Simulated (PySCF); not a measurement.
# CH7GaSi (SMILES [CH3][GaH][SiH3]) at BP86/3-21G

What is the vertical ionisation energy of CH7GaSi at BP86/3-21G? The job is set up through a Python script.

The calculation is run with PySCF 2.14.0.

2 further runs of the same task are left out: 2 set aside as unsound or not needed.

### 1 The system as given

CH7GaSi has 10 atoms, charge 0, and is taken as a singlet. SMILES: `[CH3][GaH][SiH3]`. The shape is that of a PBE0-D4/def2-TZVP optimisation.

Bond lengths: C1–Ga2 1.971 Å, Ga2–Si3 2.419 Å, C1–H4 1.090 Å, C1–H5 1.094 Å, C1–H6 1.093 Å, Ga2–H7 1.578 Å, Si3–H8 1.492 Å, Si3–H9 1.489 Å, Si3–H10 1.492 Å. Some angles: C1–Ga2–Si3 120.8°, C1–Ga2–H7 118.1°, Si3–Ga2–H7 121.0°, Ga2–C1–H4 113.1°, Ga2–C1–H5 109.2°, Ga2–C1–H6 110.1°, Ga2–Si3–H8 110.2°, Ga2–Si3–H9 114.2°, Ga2–Si3–H10 110.2°, H4–C1–H5 108.5°.

### 2 The energy at BP86/3-21G

run.py

```python
from pyscf import gto, dft

mol = gto.Mole()
mol.atom = '''
C       -1.123300       1.394100      -0.619200
Ga       0.561500       0.659300       0.093300
Si       0.786700      -1.705300       0.550700
H       -1.924300       0.656600      -0.670400
H       -0.947000       1.785400      -1.626000
H       -1.454200       2.236500      -0.005700
H        1.759600       1.654600       0.346000
H        0.531000      -2.496200      -0.688800
H        2.125000      -2.100900       1.069700
H       -0.231700      -2.135100       1.553300
'''
mol.spin = 0
mol.max_memory = 1860
mol.basis = '3-21g'
mol.verbose = 4
mol.build()

mf = dft.RKS(mol)
mf.xc = 'bp86'
mf.grids.level = 4
mf.conv_tol = 1e-10
mf.kernel()
if not mf.converged:
    mf = mf.newton().run(mf.mo_coeff, mf.mo_occ)

etot = mf.e_tot
print('E(%s) = %.9f' % ('BP86', etot))
```

Command:

```
$ OMP_NUM_THREADS=1 python run.py
```

What it wrote:

```text
PySCF version 2.14.0

[INPUT] num. atoms = 10
[INPUT] num. electrons = 58
[INPUT] charge = 0
[INPUT] spin (= nelec alpha-beta = 2S) = 0
[INPUT] symmetry False subgroup None
[INPUT] Mole.unit = angstrom
[INPUT] Symbol           X                Y                Z      unit          X                Y                Z       unit  Magmom
[INPUT]  1 C     -1.123300000000   1.394100000000  -0.619200000000 AA   -2.122729355724   2.634467190256  -1.170118416331 Bohr   0.0
[INPUT]  2 Ga     0.561500000000   0.659300000000   0.093300000000 AA    1.061081218943   1.245896433926   0.176311447422 Bohr   0.0
[INPUT]  3 Si     0.786700000000  -1.705300000000   0.550700000000 AA    1.486647542195  -3.222549960221   1.040672176798 Bohr   0.0
[INPUT]  4 H     -1.924300000000   0.656600000000  -0.670400000000 AA   -3.636399981501   1.240794173389  -1.266872393908 Bohr   0.0
[INPUT]  5 H     -0.947000000000   1.785400000000  -1.626000000000 AA   -1.789570639963   3.373917022798  -3.072694678543 Bohr   0.0
[INPUT]  6 H     -1.454200000000   2.236500000000  -0.005700000000 AA   -2.748039730343   4.226372477590  -0.010771438910 Bohr   0.0
[INPUT]  7 H      1.759600000000   1.654600000000   0.346000000000 AA    3.325162088785   3.126740845705   0.653845239100 Bohr   0.0
[INPUT]  8 H      0.531000000000  -2.496200000000  -0.688800000000 AA    1.003444572144  -4.717134352139  -1.301643354600 Bohr   0.0
[INPUT]  9 H      2.125000000000  -2.100900000000   1.069700000000 AA    4.015668014701  -3.970125615099   2.021440035447 Bohr   0.0
[INPUT] 10 H     -0.231700000000  -2.135100000000   1.553300000000 AA   -0.437849543062  -4.034754248559   2.935311589287 Bohr   0.0

nuclear repulsion = 238.583028677692
number of shells = 36
number of NR pGTOs = 117
number of NR cGTOs = 58
basis = 3-21g
ecp = {}

******** <class 'pyscf.dft.rks.RKS'> ********
method = RKS
initial guess = minao
damping factor = 0
level_shift factor = 0
DIIS = <class 'pyscf.scf.diis.CDIIS'>
diis_start_cycle = 1
diis_space = 8
diis_damp = 0
SCF conv_tol = 1e-10
SCF conv_tol_grad = None
SCF max_cycles = 50
direct_scf = True
direct_scf_tol = 1e-13
XC library pyscf.dft.libxc version 7.0.0
    S. Lehtola, C. Steigemann, M. J.T. Oliveira, and M. A.L. Marques.,  SoftwareX 7, 1–5 (2018)
XC functionals = bp86
    A. D. Becke.,  Phys. Rev. A 38, 3098 (1988)
    J. P. Perdew.,  Phys. Rev. B 33, 8822 (1986)
radial grids:
    Treutler-Ahlrichs [JCP 102, 346 (1995); DOI:10.1063/1.469408] (M4) radial grids

becke partition: Becke, JCP 88, 2547 (1988); DOI:10.1063/1.454033
pruning grids: <function nwchem_prune>
grids dens level: 4
symmetrized grids: False
atomic radii adjust function: <function treutler_atomic_radii_adjust>
small_rho_cutoff = 0
Set gradient conv threshold to 1e-05
Initial guess from minao.
tot grids = 197864
init E= -2243.71144960232
  HOMO = -0.311156996618549  LUMO = -0.143866585533194  gap/eV = 4.55220
cycle= 1 E= -2245.65246367456  delta_E= -1.94  |g|= 0.422  |ddm|= 2.57
  HOMO = -0.172996245516663  LUMO = -0.073389303550675  gap/eV = 2.71044
cycle= 2 E= -2245.57596374745  delta_E= 0.0765  |g|= 0.646  |ddm|= 1.18
  HOMO = -0.225054904699636  LUMO = -0.0827443377327861  gap/eV = 3.87247
cycle= 3 E= -2245.70068864775  delta_E= -0.125  |g|= 0.0473  |ddm|= 0.814
  HOMO = -0.232119453504724  LUMO = -0.0863839060545128  gap/eV = 3.96567
cycle= 4 E= -2245.70162510553  delta_E= -0.000936  |g|= 0.0107  |ddm|= 0.105
  HOMO = -0.231175214193854  LUMO = -0.0861614687871486  gap/eV = 3.94603
cycle= 5 E= -2245.70167639535  delta_E= -5.13e-05  |g|= 0.00229  |ddm|= 0.0215
  HOMO = -0.231265933358887  LUMO = -0.0860948689128875  gap/eV = 3.95031
cycle= 6 E= -2245.7016785741  delta_E= -2.18e-06  |g|= 0.000448  |ddm|= 0.00435
  HOMO = -0.231206634001434  LUMO = -0.0860844697718093  gap/eV = 3.94898
cycle= 7 E= -2245.70167866937  delta_E= -9.53e-08  |g|= 0.000111  |ddm|= 0.00116
  HOMO = -0.231216466421061  LUMO = -0.0860878037689059  gap/eV = 3.94915
cycle= 8 E= -2245.7016786754  delta_E= -6.04e-09  |g|= 2.18e-05  |ddm|= 0.00027
  HOMO = -0.231217425977373  LUMO = -0.0860883984946252  gap/eV = 3.94916
cycle= 9 E= -2245.7016786756  delta_E= -1.99e-10  |g|= 4.9e-06  |ddm|= 5.01e-05
  HOMO = -0.231217698893211  LUMO = -0.0860885299516994  gap/eV = 3.94917
cycle= 10 E= -2245.70167867562  delta_E= -2.27e-11  |g|= 4.89e-07  |ddm|= 1.15e-05
  HOMO = -0.231217751943815  LUMO = -0.0860885568873559  gap/eV = 3.94917
Extra cycle  E= -2245.70167867562  delta_E= 6.37e-12  |g|= 3.52e-07  |ddm|= 1.78e-06
converged SCF energy = -2245.70167867562
E(BP86) = -2245.701678676
```

It took 6 s on 1 thread of Intel Xeon 6975P-C (Granite Rapids), shared host; peak memory 0.33 GiB.

### 3 The doublet cation at the same level

mol.xyz

```xyz
10

C     -1.123300     1.394100    -0.619200
Ga     0.561500     0.659300     0.093300
Si     0.786700    -1.705300     0.550700
H     -1.924300     0.656600    -0.670400
H     -0.947000     1.785400    -1.626000
H     -1.454200     2.236500    -0.005700
H      1.759600     1.654600     0.346000
H      0.531000    -2.496200    -0.688800
H      2.125000    -2.100900     1.069700
H     -0.231700    -2.135100     1.553300
```

calc.py

```python
from pyscf import gto, dft

mol = gto.M(
    atom='mol.xyz',
    verbose=3,
    basis='3-21g',
    spin=1,
    charge=1,
    max_memory=1860,
)

myscf = dft.UKS(mol)
myscf.xc = 'bp86'
myscf.conv_tol = 1e-10
myscf.grids.level = 4
myscf.kernel()
if not myscf.converged:
    myscf = myscf.newton().run(myscf.mo_coeff, myscf.mo_occ)

e_final = myscf.e_tot
print(f'total energy: {e_final:.8f} hartree')
```

Command:

```
$ OMP_NUM_THREADS=1 python calc.py
```

What it wrote:

```text
converged SCF energy = -2245.3627199229  <S^2> = 0.7512  2S+1 = 2.0011996
total energy: -2245.36271992 hartree
```

Run time: 12 s. Hardware: 1 thread of Intel Xeon 6975P-C (Granite Rapids), shared host; peak memory 0.35 GiB.

### 4 Outcome

At BP86/3-21G:

| quantity | value |
| --- | --- |
| singlet CH7GaSi: total energy | -2245.70168 Eh |
| singlet CH7GaSi: dipole moment | 1.21 D |
| singlet CH7GaSi: HOMO energy | -6.29 eV |
| singlet CH7GaSi: LUMO energy | -2.34 eV |
| singlet CH7GaSi: HOMO–LUMO gap | 3.95 eV |
| doublet cation: total energy | -2245.36272 Eh |
| doublet cation: HOMO energy (highest over α and β) | -12.47 eV |
| doublet cation: LUMO energy (lowest over α and β) | -12.11 eV |
| doublet cation: ⟨S²⟩ | 0.751 |
| vertical ionisation energy (to the doublet cation) | 9.224 eV |

In words: The vertical ionisation energy comes to 9.22 eV (890 kJ/mol). The negative HOMO energy of the first species, 6.29 eV, lies 2.93 eV below that difference.
